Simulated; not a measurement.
# HgPt: stress in a strained cell

HgPt is deformed so: zz strain of +1 %. What stress and forces result, by LAPW, PAW and all-electron datasets made for the crystal?

Method: DFT LDA, scalar-relativistic.

### Step 1. Starting point

The structure is tetragonal, space group P4/mmm (No. 123). Conventional cell: a = 2.971 Å, b = 2.971 Å, c = 3.825 Å, α = 90.00°, β = 90.00°, γ = 90.00°. Hg (site symmetry 4/mmm) is surrounded by 8 Pt at 2.84 Å and 4 Hg at 2.97 Å. Pt (site symmetry 4/mmm) is surrounded by 8 Hg at 2.84 Å and 4 Pt at 2.97 Å.

Structure file:

```
CELL_PARAMETERS angstrom
2.97100 0.00000 0.00000
0.00000 2.97100 0.00000
0.00000 0.00000 3.82500
ATOMIC_POSITIONS crystal
Hg 0.00000 0.00000 0.00000
Pt 0.50000 0.50000 0.50000
```

Atoms are numbered in the order of the input: Hg1, Pt2.

### Step 2. After the deformation

Space group P4/mmm before, P4/mmm after.

### Step 3. Full-potential LAPW

input.yaml

```yaml
crystal:
  lattice:
    - [2.971, 0.0, 0.0]
    - [0.0, 2.971, 0.0]
    - [0.0, 0.0, 3.86325]
  atoms:
    - { symbol: Hg, position: [0.0, 0.0, 0.0] }
    - { symbol: Pt, position: [0.5, 0.5, 0.5] }
kpoints:
  mp_grid: { grid: [12, 12, 10] }
  band_path:
    path:
      - [0.0, 0.0, 0.0]
      - [0.0, 0.5, 0.0]
      - [0.5, 0.5, 0.0]
      - [0.0, 0.0, 0.0]
      - [0.0, 0.0, 0.5]
      - [0.0, 0.5, 0.5]
      - [0.5, 0.5, 0.5]
      - [0.0, 0.0, 0.5]
      - [0.0, 0.5, 0.0]
    npoints: 5
scf:
  occupations: { method: fermi_dirac, width: 0.03 }
hamiltonian:
  xc: lda
  pseudopotentials: { kind: all_electron, lapw: { basis_error: 0.0005 } }
output:
  forces: true
  stress: true
  eigenvalues: true
```

On the command line:

```bash
$ dft run input.yaml --threads 1 --pin off --max-ram 3072MiB --backend cpu --events-out ev --progress --plain --runs-dir out
```

Output, shortened:

```text
LAPW: plane waves up to 8.458 Å⁻¹, error target 5.0e-4 eV per atom; small_component_spin mean_spin; Pt in spheres of 1.424 Å, 42 of its electrons in bands, Dirac shells []; Hg in spheres of 1.430 Å, 44 of its electrons in bands, Dirac shells []
[...]
Pseudopotentials: kind: all_electron
Pseudopotential: Hg, LAPW, valence charge 44, Koelling and Harmon's equation, gaussian nucleus
Pseudopotential: Pt, LAPW, valence charge 42, Koelling and Harmon's equation, gaussian nucleus
Functional definition: SPW92
[...]
Crystal: 2 atoms, lattice volume = 34.100 Å³
Basis set: ecut = 272.5810437604664 eV, 351 PW (Γ), exchange–correlation at level 2
Bands: 52, of which v1, the nominal top of the filled ones, is band 43 counted from 1 (42 counted from 0)
Symmetry: 16 space group operations
Space group: P4/mmm (ITA 123), of the structure as read, at distance tolerance 3.2e-5 Å
k-points: 168 of 1440
[...]
SCF iter   1: F=—  HF=-1034218.961616 eV  |F-HF|=—  |Δ(HF+E_count)|=         —  Δρ=2.46e-2  dr2=3.05e-1  ethr=3.55e-4  ⟨swp⟩=2.9  Hψ=52523  notcnv=0
[...]
the basis was enlarged: its passes take 215.5 KiB over the memory plan, 1 of 1 planned eigensolver slots
[...]
SCF iter  10: F=-1034218.585499 eV  HF=-1034218.585499 eV  |F-HF|=8.43e-8  |Δ(HF+E_count)|=   2.97e-7  Δρ=1.50e-5  dr2=9.24e-8  ethr=2.34e-10  ⟨swp⟩=2.0  Hψ=25208  notcnv=0
[...]
NSCF: frozen V_eff on 41 k-points
SCF converged after 10 iterations
Free energy (F): -1034218.585499 eV
[...]
E sigma→0 (E₀):  -1034218.584645 eV
Entropy (-TS):   -0.001707 eV (-0.853 meV/atom)
Fermi energy:    25.279073 eV
[...]
--- Forces (eV/Å), atoms counted from 1 ---
  atom   1  Hg    -0.00000000     0.00000000     0.00000000
  atom   2  Pt     0.00000000     0.00000000     0.00000000
[...]
--- Stress (GPa, compression-positive) ---
       -3.545631       0.000000       0.000000
        0.000000      -3.545631       0.000000
        0.000000       0.000000      -3.366586
  P = ⅓ Tr σ = -3.4859 GPa (-34.859 kbar)
--- Band table (eV; the first three rows and the last of 168) ---
[...]
```

Wall time 93 s (1 thread of Intel Xeon Platinum 8488C (Sapphire Rapids), shared host); peak memory 0.91 GiB.

Result: pressure -3.49 GPa; no gap.

### Step 4. PAW on the default files

input.yaml

```yaml
crystal:
  lattice:
    - [2.971, 0.0, 0.0]
    - [0.0, 2.971, 0.0]
    - [0.0, 0.0, 3.86325]
  atoms:
    - { symbol: Hg, position: [0.0, 0.0, 0.0] }
    - { symbol: Pt, position: [0.5, 0.5, 0.5] }
kpoints:
  mp_grid: { grid: [12, 12, 10] }
scf:
  occupations: { method: fermi_dirac, width: 0.03 }
hamiltonian:
  xc: lda
  pseudopotentials: { kind: paw }
output:
  forces: true
  stress: true
  eigenvalues: true
  efg: { contact_densities: true }
```

On the command line:

```bash
$ dft run input.yaml --threads 1 --pin off --max-ram 3072MiB --backend cpu --events-out ev --progress --plain --runs-dir out
```

Output, shortened:

```text
Pt, Hg: output.efg is read without spin–orbit coupling, which moves field gradients at and beside such atoms by some per cent and up to a factor of two; PAW files take it under magnetization.noncollinear and magnetization.spin_orbit
[...]
Pseudopotentials: kind: paw
Pseudopotential: Hg, paw, valence charge 20, recommended cutoff 420 eV (normal)
Pseudopotential: Pt, paw, valence charge 18, recommended cutoff 420 eV (normal)
[... 1 set-up line as earlier in the session ...]
[...]
Crystal: 2 atoms, lattice volume = 34.100 Å³
Basis set: ecut = 420 eV, 633 PW (Γ)
Bands: 23, of which v1, the nominal top of the filled ones, is band 19 counted from 1 (18 counted from 0)
[... 2 set-up lines as earlier in the session ...]
k-points: 168 of 1440
[...]
Free energy (F): -25767.510605 eV
[...]
E sigma→0 (E₀):  -25767.509748 eV
Entropy (-TS):   -0.001714 eV (-0.857 meV/atom)
Fermi energy:    20.684971 eV
[...]
--- Forces (eV/Å), atoms counted from 1 ---
  atom   1  Hg    -0.00000000     0.00000000     0.00000000
  atom   2  Pt     0.00000000     0.00000000     0.00000000
[...]
--- Stress (GPa, compression-positive) ---
       -3.554951       0.000000       0.000000
        0.000000      -3.554951       0.000000
        0.000000       0.000000      -3.395758
  P = ⅓ Tr σ = -3.5019 GPa (-35.019 kbar)
--- PAW observables at the nuclei: V_zz in 10²¹ V/m², potentials from the cell's mean, atoms counted from 1 ---
  atom   1  Hg V_zz =   -11.224189   η = 0.0000   by run symmetry: allowed
            electrostatic potential = -16803.244874 V   contact ρ = 14075298.254970 e/Å³
  atom   2  Pt V_zz =    +9.475638   η = 0.0000   by run symmetry: allowed
            electrostatic potential = -16126.575739 V   contact ρ = 12038430.288125 e/Å³
--- Band table (eV; the first three rows and the last of 168) ---
[... band rows left out ...]
[...]
```

Wall time 7.6 s (1 thread of Intel Xeon Platinum 8488C (Sapphire Rapids), shared host); peak memory 0.5 GiB.

Result: pressure -3.50 GPa; no gap; Vzz Hg1 -11.22 (η = 0.00), Pt2 9.48 (η = 0.00) (10²¹ V/m²).

### Step 5. Datasets made for this crystal

input.yaml, as its differences from that of step 4:

```diff
@@ -14,3 +14,3 @@
   xc: lda
-  pseudopotentials: { kind: paw }
+  pseudopotentials: { kind: all_electron, datasets: crystal }
 output:
```

On the command line:

```bash
$ dft run input.yaml --threads 1 --pin off --max-ram 3072MiB --backend cpu --events-out ev --progress --plain --runs-dir out
```

Output, shortened:

```text
[...]
Pt, Hg: output.efg is read without spin–orbit coupling, which moves field gradients at and beside such atoms by some per cent and up to a factor of two; PAW files take it under magnetization.noncollinear and magnetization.spin_orbit
[...]
[... 1 set-up line as earlier in the session ...]
Pseudopotential: Hg, paw, valence charge 20, recommended cutoff 260 eV (normal), Koelling and Harmon's equation, gaussian nucleus
Pseudopotential: Pt, paw, valence charge 18, recommended cutoff 260 eV (normal), Koelling and Harmon's equation, gaussian nucleus
[... 1 set-up line as earlier in the session ...]
[...]
Crystal: 2 atoms, lattice volume = 34.100 Å³
Basis set: ecut = 260 eV, 311 PW (Γ)
Bands: 15, of which v1, the nominal top of the filled ones, is band 11 counted from 1 (10 counted from 0)
[... 2 set-up lines as earlier in the session ...]
[...]
  atom   1  Hg    -0.00000000     0.00000000     0.00000000
  atom   2  Pt     0.00000000    -0.00000000     0.00000000
[...]
--- Stress (GPa, compression-positive) ---
       -3.544620       0.000000       0.000000
        0.000000      -3.544620       0.000000
        0.000000       0.000000      -3.365431
  P = ⅓ Tr σ = -3.4849 GPa (-34.849 kbar)
  It holds what live shells' own plane waves past their cutoff add
--- PAW observables at the nuclei: V_zz in 10²¹ V/m², potentials from the cell's mean, atoms counted from 1 ---
  atom   1  Hg V_zz =   -11.204754   η = 0.0000   by run symmetry: allowed
            electrostatic potential = -16796.432604 V   contact ρ = 14066065.419974 e/Å³
  atom   2  Pt V_zz =    +9.728506   η = 0.0000   by run symmetry: allowed
            electrostatic potential = -16120.108245 V   contact ρ = 12031072.848290 e/Å³
--- Band table (eV; the first three rows and the last of 168) ---
  k-point 0: bands = ["14.7106", "16.5913", "16.7858", "18.3017", "18.3017", "18.9583", "21.3878", "22.3022", "24.1535", "24.1535", "24.4405", "26.7231", "31.7694"]
[...]
```

It took 20 s on 1 thread of Intel Xeon Platinum 8488C (Sapphire Rapids), shared host; peak memory 0.73 GiB.

In short: pressure -3.48 GPa; no gap; Vzz Hg1 -11.20 (η = 0.00), Pt2 9.73 (η = 0.00) (10²¹ V/m²).

### Step 6. Side by side

Stress (GPa, compression positive):

| method | xx | yy | zz | yz | xz | xy |
| --- | --- | --- | --- | --- | --- | --- |
| LAPW | -3.55 | -3.55 | -3.37 | 0.00 | 0.00 | 0.00 |
| PAW | -3.55 | -3.55 | -3.40 | 0.00 | 0.00 | 0.00 |
| crystal datasets | -3.54 | -3.54 | -3.37 | 0.00 | 0.00 | 0.00 |

```
          method  pressure (GPa)  Vzz Hg1 (10²¹ V/m²)  Vzz Pt2 (10²¹ V/m²)  SCF cycles, all passes
            LAPW           -3.49                    –                    –                      10
             PAW           -3.50               -11.22                 9.48                       7
crystal datasets           -3.48               -11.20                 9.73                       9
```

### Step 7. What came out

| quantity | value |
| --- | --- |
| pressure | LAPW -3.49, PAW -3.50, crystal datasets -3.48 GPa |
| largest shear or deviatoric stress (LAPW) | 0.12 GPa |

In words: The largest part of the stress beyond the pressure is 0.12 GPa in size, in the zz component; the atoms are carried along and not relaxed. No run of the undeformed cell stands beside it, so the pressure holds what the given cell had before the change. PAW: stress within 0.03 GPa of LAPW. Crystal datasets: stress within 0.01 GPa of LAPW. Spin-orbit coupling is left out, though the cell holds Hg; in elements this heavy it can shift bands and gaps by tenths of an eV.
